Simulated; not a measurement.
# Cd3Ge (I4/mmm): single point from a YAML input

Aim: a single point from a YAML input, for Cd3Ge (I4/mmm), run from a script.

Computed with the Python package of the program. Level of theory: DFT r2SCAN, plane waves, PAW.

### Step 1. The system

The structure is tetragonal, space group I4/mmm (No. 139). Conventional cell: a = 4.421 Å, b = 4.421 Å, c = 9.172 Å, α = 90.00°, β = 90.00°, γ = 90.00°. Cd (site symmetry -4m2) is surrounded by 8 Cd at 3.13 to 3.18 Å and 4 Ge at 3.18 Å. Cd (site symmetry 4/mmm) has 4 Ge at 3.13 Å and 8 Cd at 3.18 Å as nearest neighbours. Around Ge (site symmetry 4/mmm) lie 12 Cd at 3.13 to 3.18 Å.

The script holds or builds the structure itself.

### Step 2. The script

cd3ge_yaml_run.py

```python
"""Cd3Ge from YAML text."""

import warnings

import dft as az

INPUT = """
crystal:
  lattice:
    - [-2.210347, 2.210347, 4.585876]
    - [2.210347, -2.210347, 4.585876]
    - [2.210347, 2.210347, -4.585876]
  atoms:
    - { symbol: Cd, position: [0.75, 0.25, 0.5] }
    - { symbol: Cd, position: [0.25, 0.75, 0.5] }
    - { symbol: Cd, position: [0.5, 0.5, 0.0] }
    - { symbol: Ge, position: [0.0, 0.0, 0.0] }
kpoints:
  mp_grid: { grid: [7, 7, 7] }
hamiltonian:
  xc: r2scan
scf:
  occupations: { method: fermi_dirac, width: 0.05 }
basis:
  ecutwfc: "37 Ry"
output:
  stress: true
  eigenvalues: true
"""


def main() -> None:
    warnings.simplefilter("ignore", az.DeckWarning)

    done = az.Session.from_yaml(INPUT).plan().execute()
    report = done.report

    energy = report["free_energy_ev"]
    print("Cd3Ge: {:.6f} eV = {:.6f} Ry = {:.6f} Ha".format(energy, energy / 13.605693, energy / 27.211386))
    print("Fermi level {:.4f} eV, {} k-points, {} symmetry operations".format(report["fermi_energy_ev"], report["n_kpoints"], report["n_symmetry_ops"]))

    fermi = report["fermi_energy_ev"]
    print("levels less the Fermi level (eV) at the first k-points")
    for k, levels in list(zip(report["kpoints_frac"], report["eigenvalues_ev"]))[:4]:
        print("k = ({:.3f}, {:.3f}, {:.3f})".format(*k))
        print("   ", " ".join(f"{e - fermi:.3f}" for e in levels))

    gap = None if "band_edges_ev" not in report else report["band_edges_ev"][1] - report["band_edges_ev"][0]
    print("gap on the k mesh:", "withheld (metal, or smearing too wide to tell)" if gap is None else f"{gap:.3f} eV")
    print("lowest empty less highest filled band, by band count:", round(report["gap_by_band_count_ev"], 3), "eV")


if __name__ == "__main__":
    main()
```

### Step 3. Running it

Launch:

```sh
python cd3ge_yaml_run.py
```

The program printed:

```text
Cd3Ge: -29106.723825 eV = -2139.304762 Ry = -1069.652381 Ha
Fermi level 12.6413 eV, 40 k-points, 16 symmetry operations
levels less the Fermi level (eV) at the first k-points
k = (0.000, 0.000, 0.000)
    -105.953 -105.951 -105.927 -66.104 -66.104 -66.092 -66.086 -66.086 -66.079 -66.071 -66.058 -66.058 -25.274 -25.273 -25.273 -25.270 -25.268 -10.594 -10.005 -9.838 -9.817 -9.580 -9.580 -9.529 -9.529 -9.375 -9.204 -9.142 -9.057 -8.929 -8.910 -8.910 -8.653 -3.238 -2.306 -0.268 -0.268 0.991 1.710 1.710 2.447 2.876 3.305 6.425 6.425
k = (0.000, 0.000, 0.143)
    -105.952 -105.951 -105.927 -66.105 -66.100 -66.090 -66.090 -66.086 -66.080 -66.071 -66.058 -66.057 -25.274 -25.273 -25.273 -25.270 -25.267 -10.380 -9.933 -9.760 -9.718 -9.597 -9.535 -9.525 -9.514 -9.323 -9.185 -9.134 -9.106 -9.030 -8.990 -8.963 -8.745 -3.777 -1.908 -1.185 -0.088 0.015 0.092 2.125 3.888 4.417 5.002 5.015 7.136
k = (0.000, 0.000, 0.286)
    -105.952 -105.951 -105.927 -66.107 -66.098 -66.092 -66.086 -66.085 -66.082 -66.073 -66.058 -66.056 -25.273 -25.273 -25.273 -25.270 -25.266 -10.250 -9.797 -9.648 -9.579 -9.563 -9.462 -9.446 -9.397 -9.359 -9.197 -9.170 -9.121 -9.091 -9.062 -8.791 -8.728 -4.412 -2.523 -2.041 -1.160 -0.111 -0.086 0.621 5.329 6.281 6.937 7.667 8.373
k = (0.000, 0.000, 0.429)
    -105.952 -105.952 -105.927 -66.108 -66.105 -66.085 -66.084 -66.083 -66.082 -66.077 -66.058 -66.056 -25.273 -25.273 -25.273 -25.270 -25.265 -10.385 -9.756 -9.726 -9.635 -9.533 -9.502 -9.455 -9.400 -9.245 -9.228 -9.129 -9.082 -9.075 -8.920 -8.802 -7.598 -4.616 -3.356 -2.870 -2.690 -1.676 1.702 1.975 4.153 4.488 8.006 9.067 10.015
gap on the k mesh: withheld (metal, or smearing too wide to tell)
lowest empty less highest filled band, by band count: -3.118 eV
```

Run time: 22 s. Hardware: 1 thread of Arm Neoverse V1, shared host; peak memory 0.89 GiB.

Lines on the test bed's own set-up are left out of the output.

### Step 4. The run's own record

The report of the run holds:

| item | value |
| --- | --- |
| SCF cycles in all | 8 |
| k-points solved | 40 |
| plane waves | 2317 |
| bands | 45 |
| valence electrons | 74 |
| free energy (eV) | -29106.72383 |
| Fermi level (eV) | 12.641 |
| lowest empty less highest filled level on the mesh, by band count (eV) | -3.118 |
| pressure (GPa; positive when compressed) | -2.67 |

### Step 5. Results

| quantity | value |
| --- | --- |
| free energy | -29106.7238 eV (-7276.6810 eV/atom) |
| gap on the mesh | none |
| pressure | -2.67 GPa |

Filled and empty levels meet on the mesh: no gap at this level. The pressure of -2.7 GPa means that the cell would shrink if relaxed at this level. Caveats:
- The computed bands are complete only to about 6.0 eV above the Fermi level.
- For a metal this k-point mesh is coarse: on a finer one energies can move by several to tens of meV an atom and pressures by half a GPa or more, differences at one mesh by less.
- An absolute Fermi energy rests on an arbitrary zero of the periodic potential and has no direct meaning.
- This cell is a computed structure, which may not be the phase found in nature.
- Levels are Kohn-Sham eigenvalues on this mesh, without spin-orbit coupling.
